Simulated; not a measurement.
**HfB2: stress in a strained cell**

Aim: deform HfB2 (zz strain of +2 %) and compute stress, forces and field gradients with LAPW, PAW and all-electron datasets made for the crystal.

Method: DFT PBE, scalar-relativistic.

## (1) The system as given

The structure is hexagonal, space group P6/mmm (No. 191). The conventional cell has a = 3.140 Å, b = 3.140 Å, c = 3.480 Å, α = 90.00°, β = 90.00°, γ = 120.00°. Around Hf (site symmetry 6/mmm) lie 12 B at 2.51 Å. B (site symmetry -6m2) is surrounded by 3 B at 1.81 Å and 6 Hf at 2.51 Å.

Structure file:

```
CELL_PARAMETERS angstrom
3.14000 0.00000 0.00000
-1.57000 2.71932 0.00000
0.00000 0.00000 3.48000
ATOMIC_POSITIONS crystal
Hf 0.00000 0.00000 0.00000
B 0.33333 0.66667 0.50000
B 0.66667 0.33333 0.50000
```

Atoms are numbered in the order of the input: Hf1, B2, B3.

## (2) The deformed structure

Space group P6/mmm before, P6/mmm after.

## (3) Full-potential LAPW

input.yaml

```yaml
crystal:
  lattice:
    - [3.1400001005, 0.0, 0.0]
    - [-1.5700000503, 2.7193198549, 0.0]
    - [0.0, 0.0, 3.5496]
  atoms:
    - { symbol: Hf, position: [0.0, 0.0, 0.0] }
    - { symbol: B, position: [0.3333333333, 0.6666666667, 0.5] }
    - { symbol: B, position: [0.6666666667, 0.3333333333, 0.5] }
kpoints:
  mp_grid: { grid: [13, 13, 11] }
  band_path:
    path:
      - [0.0, 0.0, 0.0]
      - [0.5, 0.0, 0.0]
      - [0.3333333333, 0.3333333333, 0.0]
      - [0.0, 0.0, 0.0]
      - [0.0, 0.0, 0.5]
      - [0.5, 0.0, 0.5]
      - [0.3333333333, 0.3333333333, 0.5]
      - [0.0, 0.0, 0.5]
      - [0.5, 0.0, 0.5]
    npoints: 5
scf:
  occupations: { method: fermi_dirac, width: 0.05 }
hamiltonian:
  xc: pbe
  pseudopotentials: { kind: all_electron, lapw: { basis_error: 0.0005 } }
output:
  forces: true
  stress: true
  eigenvalues: true
```

Started as:

```console
$ dft run input.yaml --threads 1 --pin off --max-ram 6144MiB --backend cpu --events-out ev --progress --plain --runs-dir out
```

Output, shortened:

```text
LAPW: plane waves up to 9.083 Å⁻¹, error target 5.0e-4 eV per atom; small_component_spin mean_spin; B in spheres of 0.906 Å, 5 of its electrons in bands, Dirac shells []; Hf in spheres of 1.389 Å, 42 of its electrons in bands, Dirac shells []
[...]
Pseudopotentials: kind: all_electron
Pseudopotential: Hf, LAPW, valence charge 42, Koelling and Harmon's equation, gaussian nucleus
Pseudopotential: B, LAPW, valence charge 5, Koelling and Harmon's equation, gaussian nucleus
Functional definition: PBE
[...]
Crystal: 3 atoms, lattice volume = 30.309 Å³
Basis set: ecut = 314.3102367200711 eV, 389 PW (Γ), exchange–correlation at level 2
Bands: 32, of which v1, the nominal top of the filled ones, is band 26 counted from 1 (25 counted from 0)
Symmetry: 24 space group operations
Space group: P6/mmm (ITA 191), of the structure as read, at distance tolerance 3.1e-5 Å
k-points: 126 of 1859
[...]
SCF iter   1: F=—  HF=-411606.980804 eV  |F-HF|=—  |Δ(HF+E_count)|=         —  Δρ=7.58e-2  dr2=3.40e0  ethr=6.53e-3  ⟨swp⟩=2.0  Hψ=25033  notcnv=0
[...]
the basis was enlarged: its passes take 442.3 KiB over the memory plan, 1 of 1 planned eigensolver slots
[...]
SCF iter   9: F=-411605.638494 eV  HF=-411605.638494 eV  |F-HF|=2.74e-9  |Δ(HF+E_count)|=   1.37e-7  Δρ=1.26e-5  dr2=4.47e-8  ethr=1.41e-9  ⟨swp⟩=2.4  Hψ=11544  notcnv=0
[...]
NSCF: frozen V_eff on 41 k-points
SCF converged after 9 iterations
Free energy (F): -411605.638494 eV
[...]
E sigma→0 (E₀):  -411605.637671 eV
Entropy (-TS):   -0.001647 eV (-0.549 meV/atom)
Fermi energy:    20.550513 eV
[...]
--- Forces (eV/Å), atoms counted from 1 ---
  atom   1  Hf    -0.00000000     0.00000000     0.00000000
  atom   2  B     -0.00000000    -0.00000000     0.00000000
  atom   3  B      0.00000000     0.00000000    -0.00000000
[...]
--- Stress (GPa, compression-positive) ---
       -0.942941      -0.000000      -0.000000
       -0.000000      -0.942941      -0.000000
       -0.000000      -0.000000      -7.059571
  P = ⅓ Tr σ = -2.9818 GPa (-29.818 kbar)
--- Band table (eV; the first three rows and the last of 126) ---
[...]
```

Wall time 21 s (1 thread of Intel Xeon 6975P-C (Granite Rapids), shared host); peak memory 0.6 GiB.

Read from it: pressure -2.98 GPa; no gap.

## (4) Frozen-core PAW

input.yaml

```yaml
crystal:
  lattice:
    - [3.1400001005, 0.0, 0.0]
    - [-1.5700000503, 2.7193198549, 0.0]
    - [0.0, 0.0, 3.5496]
  atoms:
    - { symbol: Hf, position: [0.0, 0.0, 0.0] }
    - { symbol: B, position: [0.3333333333, 0.6666666667, 0.5] }
    - { symbol: B, position: [0.6666666667, 0.3333333333, 0.5] }
kpoints:
  mp_grid: { grid: [13, 13, 11] }
scf:
  occupations: { method: fermi_dirac, width: 0.05 }
hamiltonian:
  xc: pbe
  pseudopotentials: { kind: paw }
output:
  forces: true
  stress: true
  eigenvalues: true
  efg: { contact_densities: true }
```

Started as:

```console
$ dft run input.yaml --threads 1 --pin off --max-ram 6144MiB --backend cpu --events-out ev --progress --plain --runs-dir out
```

Output, shortened:

```text
Hf: output.efg is read without spin–orbit coupling, which moves field gradients at and beside such atoms by some per cent and up to a factor of two; PAW files take it under magnetization.noncollinear and magnetization.spin_orbit
[...]
Pseudopotentials: kind: paw
Pseudopotential: Hf, paw, valence charge 26, recommended cutoff 420 eV (normal)
Pseudopotential: B, paw, valence charge 3, recommended cutoff 420 eV (normal)
[... 1 set-up line as earlier in the session ...]
[...]
Crystal: 3 atoms, lattice volume = 30.309 Å³
Basis set: ecut = 420 eV, 563 PW (Γ), exchange–correlation on 48×48×48 points (8 copies of the dense FFT grid, shifted against one another)
Bands: 20, of which v1, the nominal top of the filled ones, is band 16 counted from 1 (15 counted from 0)
[... 2 set-up lines as earlier in the session ...]
k-points: 126 of 1859
[...]
       -0.993619      -0.000000      -0.000000
       -0.000000      -0.993619      -0.000000
       -0.000000      -0.000000      -7.195110
  P = ⅓ Tr σ = -3.0608 GPa (-30.608 kbar)
--- PAW observables at the nuclei: V_zz in 10²¹ V/m², potentials from the cell's mean, atoms counted from 1 ---
  atom   1  Hf V_zz =   +11.136605   η = 0.0000   by run symmetry: allowed
            electrostatic potential = -14183.798210 V   contact ρ = 7528547.573907 e/Å³
  atom   2  B  V_zz =    +0.152037   η = 0.0000   by run symmetry: allowed
            electrostatic potential = -335.730296 V   contact ρ = 485.954098 e/Å³
  atom   3  B  V_zz =    +0.152037   η = 0.0000   by run symmetry: allowed
            electrostatic potential = -335.730296 V   contact ρ = 485.954098 e/Å³
--- Band table (eV; the first three rows and the last of 126) ---
  k-point 0: bands = ["-41.7816", "-10.6460", "-10.1508", "-10.1508", "6.4530", "8.2398", "8.2625", "8.2740", "8.2740", "8.2764", "8.2764", "8.3697", "17.0357", "17.1850", "17.3721", "17.3721", "24.0262", "24.0262", "24.4617", "24.4617"]
[...]
```

Wall time 3.8 s (1 thread of Intel Xeon 6975P-C (Granite Rapids), shared host); peak memory 0.48 GiB.

This run gives: pressure -3.06 GPa; no gap; Vzz Hf1 11.14 (η = 0.00), B2 0.15 (η = 0.00) (10²¹ V/m²).

## (5) All-electron PAW on datasets made for the crystal

input.yaml: that of step 4 with these lines changed.

```diff
@@ -15,3 +15,3 @@
   xc: pbe
-  pseudopotentials: { kind: paw }
+  pseudopotentials: { kind: all_electron, datasets: crystal }
 output:
```

Started as:

```console
$ dft run input.yaml --threads 1 --pin off --max-ram 6144MiB --backend cpu --events-out ev --progress --plain --runs-dir out
```

Output, shortened:

```text
[...]
Hf: output.efg is read without spin–orbit coupling, which moves field gradients at and beside such atoms by some per cent and up to a factor of two; PAW files take it under magnetization.noncollinear and magnetization.spin_orbit
[...]
[... 1 set-up line as earlier in the session ...]
Pseudopotential: Hf, paw, valence charge 26, recommended cutoff 400 eV (normal), Koelling and Harmon's equation, gaussian nucleus
Pseudopotential: B, paw, valence charge 3, recommended cutoff 400 eV (normal), Koelling and Harmon's equation, gaussian nucleus
[... 1 set-up line as earlier in the session ...]
[...]
Crystal: 3 atoms, lattice volume = 30.309 Å³
Basis set: ecut = 400 eV, 563 PW (Γ), exchange–correlation on 48×48×48 points (8 copies of the dense FFT grid, shifted against one another)
Bands: 20, of which v1, the nominal top of the filled ones, is band 16 counted from 1 (15 counted from 0)
[... 1 set-up line as earlier in the session ...]
[...]
       -0.943801      -0.000000      -0.000000
       -0.000000      -0.943801      -0.000000
       -0.000000      -0.000000      -7.059263
  P = ⅓ Tr σ = -2.9823 GPa (-29.823 kbar)
--- PAW observables at the nuclei: V_zz in 10²¹ V/m², potentials from the cell's mean, atoms counted from 1 ---
  atom   1  Hf V_zz =   +11.513975   η = 0.0000   by run symmetry: allowed
            electrostatic potential = -14183.795475 V   contact ρ = 7525143.018243 e/Å³
  atom   2  B  V_zz =    +0.178134   η = 0.0000   by run symmetry: allowed
            electrostatic potential = -335.785587 V   contact ρ = 485.975998 e/Å³
  atom   3  B  V_zz =    +0.178134   η = 0.0000   by run symmetry: allowed
            electrostatic potential = -335.785587 V   contact ρ = 485.975998 e/Å³
--- Band table (eV; the first three rows and the last of 126) ---
  k-point 0: bands = ["-41.4028", "-10.2617", "-9.7709", "-9.7709", "6.8359", "8.6222", "8.6400", "8.6559", "8.6559", "8.6569", "8.6569", "8.7470", "17.4171", "17.5669", "17.7507", "17.7507", "24.4102", "24.4102"]
[...]
```

It took 17 s on 1 thread of Intel Xeon 6975P-C (Granite Rapids), shared host; peak memory 0.72 GiB.

In short: pressure -2.98 GPa; no gap; Vzz Hf1 11.51 (η = 0.00), B2 0.18 (η = 0.00) (10²¹ V/m²).

## (6) Side by side

Stress (GPa, compression positive):

```csv
method,xx,yy,zz,yz,xz,xy
LAPW,-0.94,-0.94,-7.06,0.00,0.00,0.00
PAW,-0.99,-0.99,-7.20,0.00,0.00,0.00
crystal datasets,-0.94,-0.94,-7.06,0.00,0.00,0.00
```

| method | pressure (GPa) | Vzz Hf1 (10²¹ V/m²) | Vzz B2 (10²¹ V/m²) | SCF cycles, all passes |
| --- | --- | --- | --- | --- |
| LAPW | -2.98 | – | – | 9 |
| PAW | -3.06 | 11.14 | 0.15 | 6 |
| crystal datasets | -2.98 | 11.51 | 0.18 | 10 |

## (7) Results

| quantity | value |
| --- | --- |
| pressure | LAPW -2.98, PAW -3.06, crystal datasets -2.98 GPa |
| largest shear or deviatoric stress (LAPW) | 4.08 GPa |

The largest part of the stress beyond the pressure is 4.08 GPa in size, in the zz component; the atoms are carried along and not relaxed. No run of the undeformed cell stands beside it, so the pressure holds what the given cell had before the change. PAW: stress within 0.14 GPa of LAPW. Crystal datasets: stress within 0.01 GPa of LAPW. Spin-orbit coupling is left out, though the cell holds Hf; in elements this heavy it can shift bands and gaps by tenths of an eV.
